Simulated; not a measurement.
# 2 structures of CaBr: ranking of polymorphs by energy from a Python script

Which structure of CaBr is lowest? The task is a ranking of polymorphs by energy, for 2 structures of CaBr.

Computed with an electronic-structure code through its Python package. Level of theory: DFT with a functional composed in the script, plane waves, PAW.

## (1) The structure

CaBr P6_3mc: Symmetry: P6_3mc, No. 186, hexagonal system. Conventional cell: a = 4.084 Å, b = 4.084 Å, c = 9.672 Å, α = 90.00°, β = 90.00°, γ = 120.00°. Ca (site symmetry 3m) is surrounded by 4 Br at 2.96 to 3.01 Å. Br (site symmetry 3m) has 4 Ca at 2.96 to 3.01 Å as nearest neighbours.

CaBr P-6m2: The structure is hexagonal, space group P-6m2 (No. 187). Conventional cell: a = 3.917 Å, b = 3.917 Å, c = 4.341 Å, α = 90.00°, β = 90.00°, γ = 120.00°. Around Ca (site symmetry -6m2) lie 6 Br at 3.13 Å. Br (site symmetry -6m2) has 6 Ca at 3.13 Å as nearest neighbours.

The script holds or builds the structure itself.

## (2) Script

cabr_polymorphs.py

```python
# -*- coding: utf-8 -*-
"""Which structure of CaBr is lowest in energy, after relaxing cells and atoms."""

import warnings

import dft as az
import numpy as np
import spglib
from tabulate import tabulate

PHASES = {
    "P6_3mc": (
        [(4.08414803, 0.0, 0.0), (-2.04207402, 3.53697595, 0.0), (0.0, 0.0, 9.672126)],
        [
            ("Ca", (1 / 3, 2 / 3, 0.340512)),
            ("Ca", (2 / 3, 1 / 3, 0.840512)),
            ("Br", (1 / 3, 2 / 3, 0.034488)),
            ("Br", (2 / 3, 1 / 3, 0.534488)),
        ],
    ),
    "P-6m2": (
        [(3.91702238, 0.0, 0.0), (-1.95851119, 3.39224089, 0.0), (0.0, 0.0, 4.341034)],
        [
            ("Ca", (0.0, 0.0, 0.0)),
            ("Br", (1 / 3, 2 / 3, 0.5)),
        ],
    ),
}


def build(vectors, sites):
    crystal = az.Crystal(lattice=az.Lattice.of(vectors))
    for symbol, position in sites:
        crystal = crystal.atom(symbol, position)
    return crystal


def solve(name, crystal):
    calc = (
        crystal.calculation()
        .basis(420, xc_grid=2)
        .initial_density(normalization="cell")
        .functional(exchange="b88", correlation="lda")
        .scf(tolerance=1e-07)
        .kpoints(spacing=0.26)
        .occupations("fermi_dirac", width=0.05)
        .stress()
        .band_table()
    )
    calc = calc.relax(force_tolerance=0.01, max_steps=40, cell=True)
    return calc.run(threads=1)


def pressure_gpa(outcome):
    return float(np.trace(outcome.report["stress_gpa"]) / 3)


def space_group(outcome):
    sites = outcome.report["lattice"]["sites"]
    kinds = sorted({site["symbol"] for site in sites})
    cell = (outcome.lattice.cell_ang, [site["position_frac"] for site in sites], [kinds.index(site["symbol"]) for site in sites])
    return spglib.get_spacegroup(cell, symprec=0.01)


def main():
    warnings.simplefilter("ignore", az.DeckWarning)

    phases = {name: build(*cell) for name, cell in PHASES.items()}

    done = {}
    for name, crystal in phases.items():
        try:
            done[name] = solve(name, crystal)
        except az.NonConvergedError as error:
            print(name, "did not converge:", str(error)[:120])

    energy = {name: o.report["energy_sigma0_ev"] / len(o.lattice.sites) for name, o in done.items()}
    lowest = min(energy.values())
    rows = [(name, len(o.lattice.sites), 1000 * (energy[name] - lowest), pressure_gpa(o), space_group(o)) for name, o in done.items()]
    rows.sort(key=lambda row: row[2])
    print(tabulate(rows, headers=["phase", "atoms", "dE (meV/atom)", "P (GPa)", "space group"], floatfmt=".4f", tablefmt="github"))


if __name__ == "__main__":
    main()
```

## (3) The calls as engine input

The package turns the script's settings into the engine's input (first run):

```yaml
crystal:
  lattice:
    - [4.08414803, 0.0, 0.0]
    - [-2.04207402, 3.53697595, 0.0]
    - [0.0, 0.0, 9.672126]
  atoms:
    - { symbol: Ca, position: [0.3333333333333333, 0.6666666666666666, 0.340512] }
    - { symbol: Ca, position: [0.6666666666666666, 0.3333333333333333, 0.840512] }
    - { symbol: Br, position: [0.3333333333333333, 0.6666666666666666, 0.034488] }
    - { symbol: Br, position: [0.6666666666666666, 0.3333333333333333, 0.534488] }
basis:
  ecutwfc: 420.0
  xc_grid: 2
kpoints:
  mp_grid:
    kspacing: 0.26
hamiltonian:
  xc:
    exchange: b88
    correlation: lda
scf:
  convergence:
    dr2_threshold: 1.0e-07
  occupations:
    method: fermi_dirac
    width: 0.05
  initial_density:
    normalization: cell
relax:
  f_tol: 0.01
  max_steps: 40
  cell: {}
output:
  stress: true
  eigenvalues: true
```

## (4) Launch

Run with:

```bash
> python cabr_polymorphs.py
```

Standard output:

```text
| phase   |   atoms |   dE (meV/atom) |   P (GPa) | space group   |
|---------|---------|-----------------|-----------|---------------|
| P6_3mc  |       4 |          0.0000 |   -0.0001 | P6_3mc (186)  |
| P-6m2   |       2 |         56.6360 |    0.0262 | P-6m2 (187)   |
```

It took 62 s on 1 thread of Arm Neoverse V1, shared host; peak memory 0.43 GiB.

## (5) Inputs of later runs

The engine's inputs for the other runs:

Run 2, against run 1:

```diff
@@ -3,3 +3,3 @@
-    - [4.08414803, 0.0, 0.0]
-    - [-2.04207402, 3.53697595, 0.0]
-    - [0.0, 0.0, 9.672126]
+    - [3.91702238, 0.0, 0.0]
+    - [-1.95851119, 3.39224089, 0.0]
+    - [0.0, 0.0, 4.341034]
@@ -7,4 +7,2 @@
-    - { symbol: Ca, position: [0.3333333333333333, 0.6666666666666666, 0.340512] }
-    - { symbol: Ca, position: [0.6666666666666666, 0.3333333333333333, 0.840512] }
-    - { symbol: Br, position: [0.3333333333333333, 0.6666666666666666, 0.034488] }
-    - { symbol: Br, position: [0.6666666666666666, 0.3333333333333333, 0.534488] }
+    - { symbol: Ca, position: [0.0, 0.0, 0.0] }
+    - { symbol: Br, position: [0.3333333333333333, 0.6666666666666666, 0.5] }
```

## (6) What each run gave

From the records of these 2 runs:

```tsv
run	system	space group at the end	energy from run 1 (meV/atom)	final volume (Å³/atom)	pressure (GPa)	SCF cycles in all	CPU time (s)
1	CaBr (4 atoms)	P6_3mc	0.00	39.49	0.00	34	36
2	CaBr (2 atoms)	P-6m2	56.64	33.64	0.03	35	24
```

Energies are extrapolated to zero smearing width, as in the script. 

## (7) The relaxation of run 1, step by step

Step by step:

```
step  energy from step 1 (eV/cell)  largest force component (eV/Å)  pressure (GPa)  volume (Å³)
   1                        0.0000                          0.2163            2.69       139.72
   2                       -0.1342                          0.0630            0.43       154.50
   3                       -0.1398                          0.0191            0.08       157.31
   4                       -0.1401                          0.0038            0.00       157.96
   5                       -0.1410                          0.0039            0.00       157.96
```

Step 1 is the start. Step 5 repeats the geometry before it on a plane-wave basis chosen anew for that cell, so its energy need not be comparable with the rows above.

|  | before | after | change |
| --- | --- | --- | --- |
| a (Å) | 4.084 | 4.266 | +4.5 % |
| b (Å) | 4.084 | 4.266 | +4.5 % |
| c (Å) | 9.672 | 10.021 | +3.6 % |
| volume (Å³/atom) | 34.93 | 39.49 | +13.1 % |
| shortest distance (Å) | 2.960 | 3.033 | +2.5 % |
| space group (0.01 Å) | P6_3mc | P6_3mc | same |

Forces and stress were held to the start's 12 operations: a distortion of lower symmetry was not tested.

## (8) Path of the relaxation of run 2

The steps of the relaxation:

```csv
step,energy from step 1 (eV/cell),largest force component (eV/Å),pressure (GPa),volume (Å³)
1,0.0000,0.0000,3.32,57.68
2,-0.0694,0.0000,1.16,62.90
3,-0.0850,0.0000,0.27,66.17
4,-0.0862,0.0000,-0.02,67.49
5,-0.0866,0.0000,0.02,67.27
6,-0.0873,0.0000,0.03,67.27
```

Step 1 is the start. Step 6 repeats the geometry before it on a plane-wave basis chosen anew for that cell, so its energy need not be comparable with the rows above.

|  | before | after | change |
| --- | --- | --- | --- |
| a (Å) | 3.917 | 4.093 | +4.5 % |
| b (Å) | 3.917 | 4.093 | +4.5 % |
| c (Å) | 4.341 | 4.637 | +6.8 % |
| volume (Å³/atom) | 28.84 | 33.64 | +16.6 % |
| shortest distance (Å) | 3.135 | 3.311 | +5.6 % |
| space group (0.01 Å) | P-6m2 | P-6m2 | same |

Forces and stress were held to the start's 12 operations: a distortion of lower symmetry was not tested.

## (9) Results

```
                                                  quantity                                                                        value
                                             runs compared                                                                            2
                                                    lowest                                                       run 1 (CaBr (4 atoms))
                                          next above it by                                                                56.6 meV/atom
                          moves of the relaxation of run 1                                                                            3
energy gained in run 1 (ahead of the last change of basis)                                                                35.0 meV/atom
                     last largest force component of run 1                                                                  0.0039 eV/Å
                        relaxed conventional cell of run 1  a = 4.266 Å, b = 4.266 Å, c = 10.021 Å, α = 90.00°, β = 90.00°, γ = 120.00°
                           space group at the end of run 1                                                                       P6_3mc
                          moves of the relaxation of run 2                                                                            4
energy gained in run 2 (ahead of the last change of basis)                                                                43.3 meV/atom
                     last largest force component of run 2                                                                  0.0000 eV/Å
                        relaxed conventional cell of run 2   a = 4.093 Å, b = 4.093 Å, c = 4.637 Å, α = 90.00°, β = 90.00°, γ = 120.00°
                           space group at the end of run 2                                                                        P-6m2
```

In words: By space group at the end of each run: P6_3mc (+0 meV an atom, 39.5 Å³) and P-6m2 (+57 meV an atom, 33.6 Å³). In run 1, the volume grew by 13.1 % over 3 moves, and the space group stayed P6_3mc. In run 2, the volume grew by 16.6 % over 4 moves, and the space group stayed P-6m2. Notes:
- A cell here holds an odd number of electrons and is run without spin, so a magnetic state may lie lower.
- For the metals among these cells the mesh is coarse, so their volumes and pressures are rough.
- The program warned that this SCF threshold is loose for forces or stresses.
- Pressure is positive in compression.
- The ranking holds among these structures alone, at zero temperature; the ground state may be another structure. Differences under about 40 meV an atom lie within the error of mesh and functional.
- The script silences the warnings on its input, which a real study should read. Whether this is the phase that is stable at ambient conditions was not tested.
